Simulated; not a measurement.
# MnIr3: single points about a listed cell, part 2 of 3

A set of self-consistent runs on MnIr3 under further strains and shifts, to map its energy surface near the listed cell.

DFT PBEsol, scalar-relativistic, plane waves, PAW. The steps go on from the part before.

### 3 A change within a subgroup

What differs from the listed cell: strain xx, yy, zz, yz, xz, xy = -4.0, -4.0, -1.0, +0.0, +0.0, +0.0 %; atoms moved by 0.03 Å root mean square, at most 0.03 Å.

input.yaml

```yaml
crystal:
  lattice:
    - [5.2521729363, 0.0, 0.0]
    - [-2.6260864682, 4.5485151879, 0.0]
    - [0.0, 0.0, 4.2859655115]
  atoms:
    - { symbol: Mn, position: [0.3333333333, 0.6666666667, 0.7450271268], spin: 2.5 }
    - { symbol: Mn, position: [0.6666666667, 0.3333333333, 0.2549728732], spin: 2.5 }
    - { symbol: Ir, position: [0.1731961958, 0.3350650661, 0.2516104953], spin: -0.15 }
    - { symbol: Ir, position: [0.6649349339, 0.8381311297, 0.2516104953], spin: -0.15 }
    - { symbol: Ir, position: [0.1618688703, 0.8268038042, 0.2516104953], spin: -0.15 }
    - { symbol: Ir, position: [0.8268038042, 0.6649349339, 0.7483895047], spin: -0.15 }
    - { symbol: Ir, position: [0.3350650661, 0.1618688703, 0.7483895047], spin: -0.15 }
    - { symbol: Ir, position: [0.8381311297, 0.1731961958, 0.7483895047], spin: -0.15 }
basis:
  ecutwfc: 420
kpoints:
  mp_grid: { grid: [6, 6, 8] }
hamiltonian:
  xc: pbesol
scf:
  occupations: { method: gaussian, width: 0.1 }
output:
  forces: true
  stress: true
  eigenvalues: true
  populations: true
magnetization:
  spin_polarized: true
```

Run with:

```sh
$ dft run input.yaml --threads 1 --pin off --max-ram 2560MiB --backend cpu --events-out ev --progress --plain --runs-dir out
```

The log of the run:

```text
Warning: RAYON_NUM_THREADS=1 ignored (pool sized by the plan → 1); use --threads N
Engine: dft, x86_64-unknown-linux-gnu
Pseudopotentials: kind: paw
Pseudopotential: Mn, paw, valence charge 15, recommended cutoff 420 eV (normal), Mn.paw
Pseudopotential: Ir, paw, valence charge 17, recommended cutoff 420 eV (normal), Ir.paw
Functional definition: PBEsol
  exchange = pbesol_x
  correlation = pbesol_c
Crystal: 8 atoms, lattice volume = 102.390 Å³
Basis set: ecut = 420 eV, 1989 PW (Γ), exchange–correlation on 72×72×60 points (8 copies of the dense FFT grid, shifted against one another)
Bands: 83, of which v1, the nominal top of the filled ones, is band 66 counted from 1 (65 counted from 0)
Symmetry: 6 space group operations
Space group: P-3 (ITA 147), of the structure as read, at distance tolerance 4.7e-5 Å
Magnetic group: BNS 147.13 (UNI 1243), of the structure as read, at distance tolerance 4.7e-5 Å
k-points: 58 of 288
Non-local potential: Mn, projectors of the file, l = 0: 3, l = 1: 2, l = 2: 3, l = 3: 1
Non-local potential: Ir, projectors of the file, l = 0: 3, l = 1: 2, l = 2: 2, l = 3: 1
PAW form: soft (Blöchl's): semilocal exchange-correlation on the pseudo side does not see the compensation charge
PAW frozen core: Mn, regenerated for the run's functional, and the local potential with it (the file was generated under x = pbe(κ = 0.804, μ = 0.2195149727645171), c = pbe(β = 0.06672455060314922))
PAW frozen core: Ir, regenerated for the run's functional, and the local potential with it (the file was generated under x = pbe(κ = 0.804, μ = 0.2195149727645171), c = pbe(β = 0.06672455060314922))
PAW one-centre angular grid: Mn, 590 points (default); XC on 64 Gauss nodes
PAW one-centre angular grid: Ir, 590 points (default); XC on 64 Gauss nodes
Initial density: superposition of atomic densities (chi_scale 0.1, normalization cell, long waves kept (reshape's long-wave potential 0.00 eV rms))
Starting moments: Σ|m| = 5.9 μB on 8 of 8 sites
Initial wavefunctions: pseudopotential atomic-orbital guess
Functional: x = pbesol(κ = 0.804, μ = 0.12345679012345678), c = pbesol(β = 0.046)
SCF iter   1: F=—  HF=-78533.541016 eV  |F-HF|=—  |Δ(HF+E_count)|=         —  Δρ=7.12e-2 (↑4.69e-2 ↓7.12e-2)  dr2=1.45e1  dr2_m=1.35e0  M=2.634 μB ∫|m|=3.638 μB  β_m=0.30  ethr=3.10e-3  ⟨swp⟩=5.1  Hψ=29772  notcnv=0  defer=189
Mixer restart at iter 1: flushing history
preconditioner: auto → Kerker (q_TF=auto, 2.846 Å⁻¹)  [metal: Δε(μ)=0.003 eV  Ē_g=7.748 eV  σ=0.100 eV  W_gap=0.01  n_scr=44 (ndim 8)  ℏωp=30.3 eV  f_vac=0.000  D(μ)=7.23/eV (n_scr^D=70)]
spin=Collinear: Kerker preconditioning applied to the charge; magnetization (m = ρ↑ − ρ↓) channel mixes plain (no charge-response kernel on spin).
SCF iter   2: F=—  HF=-78532.534949 eV  |F-HF|=—  |Δ(HF+E_count)|=    1.01e0  Δρ=5.08e-2 (↑3.30e-2 ↓5.08e-2)  dr2=7.99e0  dr2_m=7.10e-1  M=2.641 μB ∫|m|=3.606 μB  β_m=0.65  ethr=3.10e-3  ⟨swp⟩=2.0  Hψ=12124  notcnv=0  defer=886
SCF iter   3: F=—  HF=-78532.410758 eV  |F-HF|=—  |Δ(HF+E_count)|=   1.24e-1  Δρ=8.06e-3 (↑8.06e-3 ↓7.29e-3)  dr2=2.92e-1  dr2_m=5.26e-3  M=2.636 μB ∫|m|=3.458 μB  β_m=0.82  ethr=3.10e-3  ⟨swp⟩=2.6  Hψ=14980  notcnv=0  defer=883
SCF iter   4: F=—  HF=-78532.563760 eV  |F-HF|=—  |Δ(HF+E_count)|=   1.53e-1  Δρ=1.07e-2 (↑7.07e-3 ↓1.07e-2)  dr2=3.06e-1  dr2_m=3.42e-3  M=2.686 μB ∫|m|=3.535 μB  β_m=0.82  ethr=2.21e-4  ⟨swp⟩=2.3  Hψ=16058  notcnv=0  defer=801
SCF iter   5: F=—  HF=-78532.603238 eV  |F-HF|=—  |Δ(HF+E_count)|=   3.95e-2  Δρ=6.62e-3 (↑6.62e-3 ↓5.40e-3)  dr2=4.85e-3  dr2_m=3.23e-2  M=2.820 μB ∫|m|=3.744 μB  β_m=0.74  ethr=2.21e-4  ⟨swp⟩=2.0  Hψ=15434  notcnv=0  defer=801
SCF iter   6: F=—  HF=-78532.594332 eV  |F-HF|=—  |Δ(HF+E_count)|=   8.91e-3  Δρ=3.67e-3 (↑1.86e-3 ↓3.67e-3)  dr2=6.24e-3  dr2_m=6.65e-3  M=2.828 μB ∫|m|=3.768 μB  β_m=0.87  ethr=3.68e-6  ⟨swp⟩=2.0  Hψ=16700  notcnv=0  defer=797
SCF iter   7: F=—  HF=-78532.599247 eV  |F-HF|=—  |Δ(HF+E_count)|=   4.91e-3  Δρ=1.76e-3 (↑1.76e-3 ↓2.79e-4)  dr2=4.01e-3  dr2_m=5.80e-4  M=2.905 μB ∫|m|=3.911 μB  β_m=0.94  ethr=3.68e-6  ⟨swp⟩=2.0  Hψ=17203  notcnv=0  defer=795
SCF iter   8: F=—  HF=-78532.599245 eV  |F-HF|=—  |Δ(HF+E_count)|=   1.50e-6  Δρ=2.27e-4 (↑1.38e-4 ↓2.27e-4)  dr2=1.00e-5  dr2_m=2.91e-5  M=2.901 μB ∫|m|=3.908 μB  β_m=0.97  ethr=3.04e-6  ⟨swp⟩=2.0  Hψ=11806  notcnv=0  defer=797
SCF iter   9: F=—  HF=-78532.599271 eV  |F-HF|=—  |Δ(HF+E_count)|=   2.58e-5  Δρ=6.63e-5 (↑6.63e-5 ↓2.11e-5)  dr2=4.91e-6  dr2_m=6.48e-7  M=2.905 μB ∫|m|=3.917 μB  β_m=0.98  ethr=7.61e-9  ⟨swp⟩=2.0  Hψ=16736  notcnv=0  defer=797
SCF iter  10: F=—  HF=-78532.599271 eV  |F-HF|=—  |Δ(HF+E_count)|=   1.43e-7  Δρ=1.03e-5 (↑1.03e-5 ↓1.97e-6)  dr2=1.36e-7  dr2_m=2.33e-8  M=2.905 μB ∫|m|=3.917 μB  β_m=0.99  ethr=3.72e-9  ⟨swp⟩=2.0  Hψ=13390  notcnv=0  defer=797
SCF iter  11: F=—  HF=-78532.599271 eV  |F-HF|=—  |Δ(HF+E_count)|=   1.23e-8  Δρ=1.95e-6 (↑1.95e-6 ↓1.08e-6)  dr2=2.00e-9  dr2_m=1.84e-9  M=2.905 μB ∫|m|=3.917 μB  β_m=1.00  ethr=1.03e-10  ⟨swp⟩=2.0  Hψ=11236  notcnv=0  defer=797
SCF iter  12: F=-78532.599271 eV  HF=-78532.599271 eV  |F-HF|=1.46e-9  |Δ(HF+E_count)|=  3.06e-10  Δρ=5.90e-7 (↑4.17e-7 ↓5.90e-7)  dr2=1.63e-9  dr2_m=8.61e-12  M=2.905 μB ∫|m|=3.917 μB  ethr=1.52e-12  ⟨swp⟩=8.4  Hψ=33061  notcnv=0
SCF 1 converged in 12 iterations: F = -78532.599271 eV  dr2 = 1.63e-9
SCF converged after 12 iterations
Magnetization: 2.9050 μB (67.4525 up, 64.5475 down)
Absolute magnetization: 3.9364 μB (∫|ρ↑−ρ↓|, with the PAW one-centre terms)
Spin contamination: 0.4190 ħ² per cell (⟨S²⟩ above its minimum at these occupations)
Per-site moments (μB) at R_I (Å): [(1.6319654537451187, 1.071011648096915), (1.6319654537451183, 1.071011648096915), (-0.05133306506275503, 1.0710116480969154), (-0.05133306506275399, 1.0710116480969152), (-0.05133306506275416, 1.071011648096915), (-0.05133306506275454, 1.071011648096915), (-0.0513330650627546, 1.071011648096915), (-0.051333065062754944, 1.0710116480969152)]
Free energy (F): -78532.599271 eV
Harris-Foulkes:  -78532.599271 eV  (|F-HF|=1.46e-9)
Internal energy: -78532.564764 eV  (E = F + TS)
E sigma→0 (E₀):  -78532.582018 eV
Entropy (-TS):   -0.034507 eV (-4.313 meV/atom)
Fermi energy:    25.870855 eV
--- Per-component energies (eV) ---
  E_band       = -675.817236
  E_kinetic    = 4368.756096
  E_local      = -9212.427579  (includes V_loc(G=0)·N_el)
  E_nonlocal   = 935.895253
  E_hartree    = 3665.421664
  E_xc         = -1835.094566
  E_vxc        = -2102.121137  (∫ρ·V_xc dr)
  E_paw        = -57069.804225  (= ΣΔE_a)
  E_vpaw       = -1996.763819  (= ΣTr[D̂ρ^β])
  E_aug_tail   = 0.000352  (compensation charges beyond the density's cutoff)
  E_ewald      = -19387.242767
  E_core_change = 1.931009  (= ΣΔE_core)
  E_smearing   = -0.034507  (= −TS)
  E_closure    = 0.000000  (closes the sum)
  Σ components = -78532.599271   (vs F -78532.599271, Δ=0.00e0)
--- Forces (eV/Å), atoms counted from 1 ---
  atom   1  Mn     0.00000000     0.00000000     0.25698812
  atom   2  Mn    -0.00000000    -0.00000000    -0.25698812
  atom   3  Ir    -0.15310104     0.54862968    -0.25988539
  atom   4  Ir    -0.39857672    -0.40690423    -0.25988539
  atom   5  Ir     0.55167776    -0.14172545    -0.25988539
  atom   6  Ir     0.15310104    -0.54862968     0.25988539
  atom   7  Ir     0.39857672     0.40690423     0.25988539
  atom   8  Ir    -0.55167776     0.14172545     0.25988539
  max |Σ_I F_I| component: 1.11e-16 eV/Å
--- Stress (GPa, compression-positive) ---
       19.166342      -0.000000      -0.000000
        0.000000      19.166342       0.000000
       -0.000000       0.000000       8.066110
  P = ⅓ Tr σ = 15.4663 GPa (154.663 kbar)
--- Band table (eV; the first three rows and the last of 116) ---
  k-point 0 ↑: bands = ["-67.1337", "-67.0648", "-67.0639", "-67.0639", "-67.0302", "-67.0302", "-54.3669", "-54.3667", "-24.4918", "-24.4224", "-24.3206", "-24.2144", "-24.2144", "-24.1362", "-24.1362", "-24.0987", "-24.0987", "-23.8579", "-23.7467", "-23.7467", "-23.7075", "-23.6504", "-23.6504", "-23.6324", "-23.6324", "-23.6048", "-23.1994", "-23.1778", "-23.1740", "-23.1740", "-23.1704", "-23.1704", "14.6558", "17.7315", "18.0491", "18.2763", "18.4124", "18.4124", "18.5213", "18.5213", "18.5761", "19.3655", "19.3655", "21.5336", "21.8071", "21.8071", "22.0522", "22.1264", "22.3023", "22.3023", "22.3989", "22.3989", "23.0650", "23.0650", "23.0955", "23.0955", "23.1768", "23.1768", "23.2772", "23.6723", "23.9109", "23.9109", "25.1106", "26.2434", "26.2434", "26.4201", "26.4201", "26.6058", "26.6058", "26.7033", "26.7033", "27.1675", "27.4182", "27.6375", "28.3529", "29.3692", "29.3692", "30.0500", "30.8942", "30.8942", "33.9184", "34.6736", "34.6736"]
  k-point 1 ↑: bands = ["-67.1311", "-67.0674", "-67.0626", "-67.0626", "-67.0314", "-67.0314", "-54.3669", "-54.3667", "-24.4934", "-24.4143", "-24.3085", "-24.2643", "-24.2643", "-24.1584", "-24.1584", "-24.0334", "-24.0334", "-23.8485", "-23.7453", "-23.7453", "-23.7161", "-23.6421", "-23.6421", "-23.6327", "-23.6327", "-23.6145", "-23.1991", "-23.1900", "-23.1748", "-23.1748", "-23.1709", "-23.1709", "14.8317", "17.7175", "17.9018", "18.0900", "18.2721", "18.2721", "18.4871", "18.4871", "19.1180", "19.7408", "19.7408", "21.0650", "21.0650", "21.1097", "21.7319", "22.3077", "22.3077", "22.3226", "22.5798", "22.5798", "22.9921", "22.9921", "23.0141", "23.0141", "23.6352", "23.9789", "23.9789", "24.0426", "24.0945", "24.0945", "24.5221", "26.2252", "26.2252", "26.2997", "26.2997", "26.5032", "26.5032", "26.7041", "26.7041", "26.9189", "27.3214", "27.6096", "28.0794", "29.0398", "29.0398", "29.9963", "30.7325", "30.7325", "34.5138", "34.5936", "34.5936"]
  k-point 2 ↑: bands = ["-67.1237", "-67.0748", "-67.0590", "-67.0590", "-67.0351", "-67.0351", "-54.3669", "-54.3668", "-24.4951", "-24.4200", "-24.3193", "-24.3193", "-24.2426", "-24.2166", "-24.2166", "-23.9291", "-23.9291", "-23.8216", "-23.7545", "-23.7421", "-23.7421", "-23.6423", "-23.6339", "-23.6339", "-23.6295", "-23.6295", "-23.2134", "-23.2002", "-23.1763", "-23.1763", "-23.1722", "-23.1722", "15.3318", "17.5091", "17.7906", "18.0336", "18.0336", "18.1633", "18.6623", "18.6623", "19.7601", "20.1089", "20.1089", "20.2197", "20.2197", "20.2445", "22.1007", "22.2233", "22.3706", "22.3706", "22.7298", "22.7298", "22.9929", "22.9929", "23.0752", "23.0752", "23.1114", "23.8646", "24.5301", "24.5301", "25.2542", "25.2542", "25.3405", "25.7258", "25.7258", "26.0506", "26.1507", "26.1507", "26.5031", "26.5031", "26.6867", "26.6867", "27.2203", "27.3320", "27.6497", "28.1333", "28.1333", "29.6415", "30.2133", "30.2133", "34.3762", "34.3762", "34.8303"]
  k-point 57 ↓: bands = ["-67.1256", "-67.1045", "-67.1045", "-67.0624", "-67.0624", "-67.0623", "-52.5681", "-52.5681", "-24.3474", "-24.2268", "-24.2164", "-24.2164", "-24.1607", "-24.1607", "-24.0331", "-24.0257", "-24.0257", "-23.9786", "-23.8965", "-23.8965", "-23.7588", "-23.7588", "-23.7483", "-23.7420", "-23.7420", "-23.6563", "-21.4803", "-21.4789", "-21.4789", "-21.4783", "-21.4708", "-21.4708", "17.2447", "17.8565", "17.8565", "19.0187", "19.5672", "19.5672", "19.6781", "20.0509", "20.0594", "20.0594", "20.1005", "20.5111", "20.5111", "20.7123", "20.7123", "21.2890", "21.6920", "21.6920", "22.0949", "22.0998", "22.0998", "22.8949", "22.8949", "23.2110", "23.5710", "23.5710", "23.7399", "24.3882", "24.3882", "24.5768", "24.8990", "25.4752", "25.4752", "25.9583", "26.2252", "26.3211", "26.3211", "26.5799", "26.7217", "26.7217", "27.1093", "27.2069", "27.2069", "31.2238", "31.2909", "31.2909", "32.2639", "32.2639", "32.7210", "35.3764", "35.3764"]
--- Löwdin populations: 8 sites ---
  site symbol       q [e]    m [muB]
     0     Mn     14.7923     1.6810
     1     Mn     14.7923     1.6810
     2     Ir     16.7993    -0.0626
     3     Ir     16.7993    -0.0626
     4     Ir     16.7993    -0.0626
     5     Ir     16.7993    -0.0626
     6     Ir     16.7993    -0.0626
     7     Ir     16.7993    -0.0626
  spilling = 0.012268 (of n_electrons = 132.000000)
```

It took 44 s on 1 thread of AMD EPYC 9R45 (Zen 5), shared host; peak memory 0.98 GiB.

Site by site:

| atom | moment in the atom's sphere (μB) | Löwdin electrons |
| --- | --- | --- |
| Mn1 | 1.63 | 14.79 |
| Mn2 | 1.63 | 14.79 |
| Ir3 | -0.05 | 16.80 |
| Ir4 | -0.05 | 16.80 |
| Ir5 | -0.05 | 16.80 |
| Ir6 | -0.05 | 16.80 |
| Ir7 | -0.05 | 16.80 |
| Ir8 | -0.05 | 16.80 |

The Löwdin counts miss 1.62 of the 132 electrons, which the atomic orbitals do not span, so they are no charges.

[end of part 2 of 3]
